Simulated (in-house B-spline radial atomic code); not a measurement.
**Pu⁴⁹⁺: binding energies from hole states**

Wanted: ΔSCF binding energies of Pu⁴⁹⁺.

Method: Dirac-Hartree-Fock, average of configuration, Fermi nucleus, basis-set limit. Code: in-house B-spline radial atomic code version 1.

## 1. The atom as given

```
element       : plutonium (Z = 94)
charge        : +49
electrons     : 45
configuration : [Kr] 4d9
Hamiltonian   : Dirac-Coulomb
nucleus       : Fermi, rms radius 5.895 fm
```

Outer shells as boxes (Hund's rule):

[Kr] 4d9
```
[Kr] core
4d [↑↓][↑↓][↑↓][↑↓][↑ ]
```

The boxes draw the filling by Hund's rule, which heavy ions in jj coupling don't follow; these runs average over all states of the configuration.

Settings, as recorded:

```ini
Z = 94
electrons = 45.0
configuration = [Kr] 4d9
hamiltonian = dirac
method = hf
spin_polarised = False
nucleus = fermi
rms_radius = 5.8948
mass_number = 244
atomic_mass = 244.064204401
speed_of_light = 137.035999084
```

This reference run was done before. Its total energy is -28021.881100 hartree, and its levels are (the highest eight at most):

```tsv
orbital	occupation	energy (eV)	<r> (bohr)
3p3/2	4	-6939.62	0.1505
3d3/2	4	-6355.84	0.1298
3d5/2	6	-6153.25	0.1351
4s1/2	2	-3676.54	0.2906
4p1/2	2	-3502.77	0.2864
4p3/2	4	-3183.12	0.3139
4d3/2	3.6	-2914.00	0.3024
4d5/2	5.4	-2851.04	0.3102
```

## 2. The 3d3/2 hole

In configurations, a minus sign after the shell means j = l − 1/2 and a plus sign j = l + 1/2; the count of electrons follows.

Settings: those of step 1 with these lines changed.

```diff
@@ -1,4 +1,4 @@
 Z = 94
-electrons = 45.0
-configuration = [Kr] 4d9
+electrons = 44.0
+configuration = 1s2 2s2 2p6 3s2 3p6 3d-3 3d+6 4s2 4p6 4d9
 hamiltonian = dirac
```

From the run's result record (rounded, not every field):

```text
{
  "status": "converged",
  "scf [iteration, energy, orbital gradient]": [
    [1, -27645.1955514, 12.7],
    [2, -27785.3459323, 1.59],
    [3, -27788.1219863, 0.671],
    [4, -27788.6192296, 0.284],
    [5, -27788.72538, 0.0431],
    [6, -27788.7279269, 0.000427],
    [7, -27788.7279272, 1.14e-05],
    [8, -27788.7279272, 1.05e-07]
  ],
  "energy [hartree]": {"total": -27788.7279272, "kinetic": 34772.3134962, "nuclear": -67973.7282207, "coulomb": 5788.46683289, "exact_exchange": -375.780035532},
  "breit [hartree]": {"gaunt": 44.12929, "retardation": -4.588717, "frequency_dependence": -1.124165},
  "qed [hartree]": {"self_energy": 37.22725, "uehling": -9.583884, "wichmann_kroll": 0.5230767},
  "total_with_corrections [hartree]": -27722.1082478,
  "orbitals [hartree, bohr; first row names the columns]": [
    ["name", "occ", "eps", "<r>"],
    ["1s1/2", 2.0, -4603.4258, 0.013227],
    ["2s1/2", 2.0, -950.56424, 0.054646],
    ["2p1/2", 2.0, -919.60719, 0.04416],
    ["2p3/2", 4.0, -762.97429, 0.054614],
    ["3s1/2", 2.0, -311.81404, 0.14081],
    ["3p1/2", 2.0, -297.77594, 0.13212],
    ["3p3/2", 4.0, -260.45853, 0.14985],
    ["3d3/2", 3.0, -239.47127, 0.12985],
    ["3d5/2", 6.0, -232.01636, 0.13425],
    ["4s1/2", 2.0, -138.65539, 0.2884],
    ["4p1/2", 2.0, -132.2968, 0.284],
    ["4p3/2", 4.0, -120.33753, 0.31101],
    ["4d3/2", 3.6, -110.50774, 0.29839],
    ["4d5/2", 5.4, -108.21131, 0.30652]
  ],
  "sum_r [bohr^k]": {"-1": 723.3025, "1": 7.901044, "2": 2.161066},
  "energy_minus_base [hartree]": 233.153173,
  "energy_minus_base_with_corrections [hartree]": 232.800454
}
```

Run time: 0.49 s. Hardware: 1 thread, shared host.

energy_minus_base is the energy less that of the reference run.

## 3. The 3d5/2 hole

Settings: those of step 2 with these lines changed.

```diff
@@ -2,3 +2,3 @@
 electrons = 44.0
-configuration = 1s2 2s2 2p6 3s2 3p6 3d-3 3d+6 4s2 4p6 4d9
+configuration = 1s2 2s2 2p6 3s2 3p6 3d-4 3d+5 4s2 4p6 4d9
 hamiltonian = dirac
```

Main fields:

```text
{
  "status": "converged",
  "scf [iteration, energy, orbital gradient]": [
    [1, -27653.9121323, 12.6],
    [2, -27792.7608371, 1.57],
    [3, -27795.5371902, 0.661],
    [4, -27796.0334975, 0.279],
    [5, -27796.1387051, 0.0443],
    [6, -27796.1413313, 0.000375],
    [7, -27796.1413315, 1.37e-05],
    [8, -27796.1413315, 1.9e-07]
  ],
  "energy [hartree]": {"total": -27796.1413315, "kinetic": 34794.972591, "nuclear": -68008.8535641, "coulomb": 5793.83622828, "exact_exchange": -376.096586705},
  "breit [hartree]": {"gaunt": 44.24566, "retardation": -4.590032, "frequency_dependence": -1.118989},
  "qed [hartree]": {"self_energy": 37.20849, "uehling": -9.583443, "wichmann_kroll": 0.523054},
  "total_with_corrections [hartree]": -27729.4197806,
  "orbitals [hartree, bohr; first row names the columns]": [
    ["name", "occ", "eps", "<r>"],
    ["1s1/2", 2.0, -4603.0456, 0.013227],
    ["2s1/2", 2.0, -950.27409, 0.054651],
    ["2p1/2", 2.0, -919.52828, 0.04418],
    ["2p3/2", 4.0, -762.52064, 0.05461],
    ["3s1/2", 2.0, -311.72121, 0.14084],
    ["3p1/2", 2.0, -298.13341, 0.1321],
    ["3p3/2", 4.0, -260.18504, 0.14992],
    ["3d3/2", 4.0, -239.45945, 0.12909],
    ["3d5/2", 5.0, -231.83235, 0.13551],
    ["4s1/2", 2.0, -138.63403, 0.28844],
    ["4p1/2", 2.0, -132.31086, 0.28399],
    ["4p3/2", 4.0, -120.3017, 0.31108],
    ["4d3/2", 3.6, -110.56762, 0.29895],
    ["4d5/2", 5.4, -108.15447, 0.30558]
  ],
  "sum_r [bohr^k]": {"-1": 723.6761, "1": 7.897619, "2": 2.160547},
  "energy_minus_base [hartree]": 225.739768,
  "energy_minus_base_with_corrections [hartree]": 225.488921
}
```

Run time: 0.49 s. Hardware: 1 thread, shared host.

## 4. The 4s hole

Settings: those of step 3 with these lines changed.

```diff
@@ -2,3 +2,3 @@
 electrons = 44.0
-configuration = 1s2 2s2 2p6 3s2 3p6 3d-4 3d+5 4s2 4p6 4d9
+configuration = 1s2 2s2 2p6 3s2 3p6 3d10 4s1 4p6 4d9
 hamiltonian = dirac
```

Main fields:

```text
{
  "status": "converged",
  "scf [iteration, energy, orbital gradient]": [
    [1, -27746.2205083, 13.4],
    [2, -27883.1954611, 1.63],
    [3, -27886.1937086, 0.679],
    [4, -27886.7218379, 0.283],
    [5, -27886.8318967, 0.0466],
    [6, -27886.8348203, 0.000505],
    [7, -27886.8348207, 8.62e-06],
    [8, -27886.8348207, 1.03e-07]
  ],
  "energy [hartree]": {"total": -27886.8348207, "kinetic": 34836.653053, "nuclear": -68220.2031185, "coulomb": 5876.89825934, "exact_exchange": -380.183014492},
  "breit [hartree]": {"gaunt": 44.36786, "retardation": -4.609742, "frequency_dependence": -1.123787},
  "qed [hartree]": {"self_energy": 37.02486, "uehling": -9.533145, "wichmann_kroll": 0.5204599},
  "total_with_corrections [hartree]": -27820.1516375,
  "orbitals [hartree, bohr; first row names the columns]": [
    ["name", "occ", "eps", "<r>"],
    ["1s1/2", 2.0, -4600.0515, 0.013226],
    ["2s1/2", 2.0, -946.99901, 0.054671],
    ["2p1/2", 2.0, -916.2328, 0.044184],
    ["2p3/2", 4.0, -759.40848, 0.05464],
    ["3s1/2", 2.0, -309.64851, 0.14133],
    ["3p1/2", 2.0, -295.91057, 0.1325],
    ["3p3/2", 4.0, -258.46082, 0.15037],
    ["3d3/2", 4.0, -237.1053, 0.12966],
    ["3d5/2", 6.0, -229.63951, 0.13491],
    ["4s1/2", 1.0, -138.07425, 0.28942],
    ["4p1/2", 2.0, -131.36176, 0.28532],
    ["4p3/2", 4.0, -119.50323, 0.31264],
    ["4d3/2", 3.6, -109.84021, 0.30073],
    ["4d5/2", 5.4, -107.49332, 0.3084]
  ],
  "sum_r [bohr^k]": {"-1": 725.9235, "1": 7.778598, "2": 2.108162},
  "energy_minus_base [hartree]": 135.046279,
  "energy_minus_base_with_corrections [hartree]": 134.757065
}
```

It took 0.5 s on 1 thread, shared host.

## 5. The 4p1/2 hole

Settings: those of step 4 with these lines changed.

```diff
@@ -2,3 +2,3 @@
 electrons = 44.0
-configuration = 1s2 2s2 2p6 3s2 3p6 3d10 4s1 4p6 4d9
+configuration = 1s2 2s2 2p6 3s2 3p6 3d10 4s2 4p-1 4p+4 4d9
 hamiltonian = dirac
```

Main fields:

```text
{
  "status": "converged",
  "scf [iteration, energy, orbital gradient]": [
    [1, -27752.4038913, 12.5],
    [2, -27889.6081759, 1.63],
    [3, -27892.5884275, 0.68],
    [4, -27893.1140821, 0.284],
    [5, -27893.2237834, 0.0464],
    [6, -27893.2266841, 0.00051],
    [7, -27893.2266844, 7.68e-06],
    [8, -27893.2266844, 1.22e-07]
  ],
  "energy [hartree]": {"total": -27893.2266844, "kinetic": 34845.9271951, "nuclear": -68232.734514, "coulomb": 5874.27917218, "exact_exchange": -380.698537722},
  "breit [hartree]": {"gaunt": 44.26559, "retardation": -4.599928, "frequency_dependence": -1.126934},
  "qed [hartree]": {"self_energy": 37.17386, "uehling": -9.571198, "wichmann_kroll": 0.5222915},
  "total_with_corrections [hartree]": -27826.5260791,
  "orbitals [hartree, bohr; first row names the columns]": [
    ["name", "occ", "eps", "<r>"],
    ["1s1/2", 2.0, -4600.3316, 0.013226],
    ["2s1/2", 2.0, -947.18056, 0.054661],
    ["2p1/2", 2.0, -916.27158, 0.044189],
    ["2p3/2", 4.0, -759.53949, 0.054636],
    ["3s1/2", 2.0, -309.80169, 0.14117],
    ["3p1/2", 2.0, -295.85105, 0.13264],
    ["3p3/2", 4.0, -258.53538, 0.15037],
    ["3d3/2", 4.0, -237.13158, 0.12964],
    ["3d5/2", 6.0, -229.70072, 0.1349],
    ["4s1/2", 2.0, -137.74735, 0.28963],
    ["4p1/2", 1.0, -131.72694, 0.28507],
    ["4p3/2", 4.0, -119.69768, 0.31243],
    ["4d3/2", 3.6, -109.67991, 0.30085],
    ["4d5/2", 5.4, -107.57092, 0.3083]
  ],
  "sum_r [bohr^k]": {"-1": 726.0577, "1": 7.781665, "2": 2.109453},
  "energy_minus_base [hartree]": 128.654415,
  "energy_minus_base_with_corrections [hartree]": 128.382623
}
```

Wall time 0.55 s (1 thread, shared host).

Radial density 4πr²n(r) and radial functions P(r) = rR(r):

```tsv
r (bohr)	4πr²n	4p3/2	4d5/2
0.00109	28.64	0.0087	0.0001
0.00157	44.69	0.0169	0.0002
0.00226	66.85	0.0325	0.0004
0.00325	94.29	0.0613	0.0012
0.00468	122.8	0.1133	0.0034
0.00673	143.1	0.2028	0.0091
0.00968	145.8	0.3465	0.0242
0.0139	133.2	0.5512	0.0612
0.0200	130.3	0.7891	0.1471
0.0288	159.2	0.9423	0.3269
0.0415	183.2	0.7762	0.6459
0.0596	157.7	0.0793	1.0634
0.0858	154.2	-0.9404	1.3154
0.123	165.7	-1.2722	0.8753
0.178	89.20	0.0377	-0.5358
0.255	75.35	1.8229	-1.8909
0.367	52.05	1.8828	-1.7989
0.528	6.629	0.6756	-0.6953
0.760	0.09019	0.0724	-0.0890
1.09	6.433e-05	0.0016	-0.0026
```

Clear maxima of the radial density (full grid of the record): 0.0081, 0.042, 0.10, 0.26 bohr.

X-ray form factor of the spherical density:

```tsv
sinθ/λ (1/Å)	f (electrons)
0	44.000
0.1	43.845
0.2	43.385
0.3	42.636
0.4	41.622
0.6	38.936
0.8	35.647
1	32.101
1.4	25.418
1.8	20.350
2.5	15.251
4	9.277
6	5.292
```

## 6. The 4p3/2 hole

Settings: those of step 5 with these lines changed.

```diff
@@ -2,3 +2,3 @@
 electrons = 44.0
-configuration = 1s2 2s2 2p6 3s2 3p6 3d10 4s2 4p-1 4p+4 4d9
+configuration = 1s2 2s2 2p6 3s2 3p6 3d10 4s2 4p-2 4p+3 4d9
 hamiltonian = dirac
```

Main fields:

```text
{
  "status": "converged",
  "scf [iteration, energy, orbital gradient]": [
    [1, -27764.6157497, 13.6],
    [2, -27901.3145398, 1.63],
    [3, -27904.3169875, 0.678],
    [4, -27904.8457748, 0.283],
    [5, -27904.9557956, 0.0467],
    [6, -27904.9587457, 0.000565],
    [7, -27904.958746, 8.08e-06],
    [8, -27904.958746, 5.63e-08]
  ],
  "energy [hartree]": {"total": -27904.958746, "kinetic": 34890.9437482, "nuclear": -68299.0598915, "coulomb": 5884.40150177, "exact_exchange": -381.244104521},
  "breit [hartree]": {"gaunt": 44.37195, "retardation": -4.600045, "frequency_dependence": -1.104379},
  "qed [hartree]": {"self_energy": 37.17608, "uehling": -9.579533, "wichmann_kroll": 0.5228191},
  "total_with_corrections [hartree]": -27838.1350868,
  "orbitals [hartree, bohr; first row names the columns]": [
    ["name", "occ", "eps", "<r>"],
    ["1s1/2", 2.0, -4599.7963, 0.013226],
    ["2s1/2", 2.0, -946.86061, 0.054665],
    ["2p1/2", 2.0, -916.05005, 0.044184],
    ["2p3/2", 4.0, -759.18206, 0.054645],
    ["3s1/2", 2.0, -309.54831, 0.14122],
    ["3p1/2", 2.0, -295.74137, 0.1325],
    ["3p3/2", 4.0, -258.2379, 0.15057],
    ["3d3/2", 4.0, -236.9183, 0.12968],
    ["3d5/2", 6.0, -229.43814, 0.13493],
    ["4s1/2", 2.0, -137.63569, 0.28964],
    ["4p1/2", 2.0, -131.44331, 0.28537],
    ["4p3/2", 3.0, -119.63304, 0.31241],
    ["4d3/2", 3.6, -109.77931, 0.30088],
    ["4d5/2", 5.4, -107.32657, 0.30856]
  ],
  "sum_r [bohr^k]": {"-1": 726.7634, "1": 7.757399, "2": 2.09315},
  "energy_minus_base [hartree]": 116.922354,
  "energy_minus_base_with_corrections [hartree]": 116.773615
}
```

Wall time 0.5 s (1 thread, shared host).

## 7. The 4d hole

Settings: those of step 6 with these lines changed.

```diff
@@ -2,3 +2,3 @@
 electrons = 44.0
-configuration = 1s2 2s2 2p6 3s2 3p6 3d10 4s2 4p-2 4p+3 4d9
+configuration = 1s2 2s2 2p6 3s2 3p6 3d10 4s2 4p6 4d8
 hamiltonian = dirac
```

Main fields:

```text
{
  "status": "converged",
  "scf [iteration, energy, orbital gradient]": [
    [1, -27775.0280481, 12.2],
    [2, -27912.6610596, 1.62],
    [3, -27915.6076834, 0.676],
    [4, -27916.1297328, 0.283],
    [5, -27916.2392062, 0.046],
    [6, -27916.2420539, 0.000438],
    [7, -27916.2420541, 9.39e-06],
    [8, -27916.2420541, 1.03e-07]
  ],
  "energy [hartree]": {"total": -27916.2420541, "kinetic": 34906.3914474, "nuclear": -68322.7928515, "coulomb": 5882.62461372, "exact_exchange": -382.465263805},
  "breit [hartree]": {"gaunt": 44.44722, "retardation": -4.61502, "frequency_dependence": -1.120673},
  "qed [hartree]": {"self_energy": 37.20069, "uehling": -9.579621, "wichmann_kroll": 0.5228454},
  "total_with_corrections [hartree]": -27849.3497858,
  "orbitals [hartree, bohr; first row names the columns]": [
    ["name", "occ", "eps", "<r>"],
    ["1s1/2", 2.0, -4599.6285, 0.013227],
    ["2s1/2", 2.0, -946.93029, 0.054667],
    ["2p1/2", 2.0, -916.05532, 0.044187],
    ["2p3/2", 4.0, -759.2724, 0.054642],
    ["3s1/2", 2.0, -309.64946, 0.14119],
    ["3p1/2", 2.0, -295.81401, 0.13249],
    ["3p3/2", 4.0, -258.36555, 0.15038],
    ["3d3/2", 4.0, -236.98092, 0.12967],
    ["3d5/2", 6.0, -229.51573, 0.13492],
    ["4s1/2", 2.0, -137.84121, 0.28963],
    ["4p1/2", 2.0, -131.43773, 0.28536],
    ["4p3/2", 4.0, -119.5854, 0.31255],
    ["4d3/2", 3.2, -109.83655, 0.30081],
    ["4d5/2", 4.8, -107.49611, 0.30845]
  ],
  "sum_r [bohr^k]": {"-1": 727.0158, "1": 7.763149, "2": 2.09616},
  "energy_minus_base [hartree]": 105.639046,
  "energy_minus_base_with_corrections [hartree]": 105.558916
}
```

Wall time 0.48 s (1 thread, shared host).

## 8. Binding energies

| hole | ΔSCF (eV) | with Breit, QED, recoil (eV) | −ε of the parent (eV) | −ε less ΔSCF (eV) |
| --- | --- | --- | --- | --- |
| 3d3/2 | 6344.42 | 6334.82 | 6355.84 | 11.42 |
| 3d5/2 | 6142.69 | 6135.87 | 6153.25 | 10.56 |
| 4s | 3674.80 | 3666.93 | 3676.54 | 1.75 |
| 4p1/2 | 3500.86 | 3493.47 | 3502.77 | 1.90 |
| 4p3/2 | 3181.62 | 3177.57 | 3183.12 | 1.50 |
| 4d | 2874.58 | 2872.40 | - | - |

What this shows: Koopmans' values overshoot, as they freeze the orbitals; relaxation lowers the cost by 11.4 eV for 3d3/2 and 1.50 eV for 4p3/2. The spin-orbit splitting of the 3d hole is 198.96 eV with those corrections. Two partly filled shells share a symmetry and can mix in the average, which may lower the energy, in these hole states: 3d3/2; 3d5/2. A dash stands where an open shell is averaged over j, so that no single parent level belongs to the hole. Values are for the free ion, measured from the vacuum level.
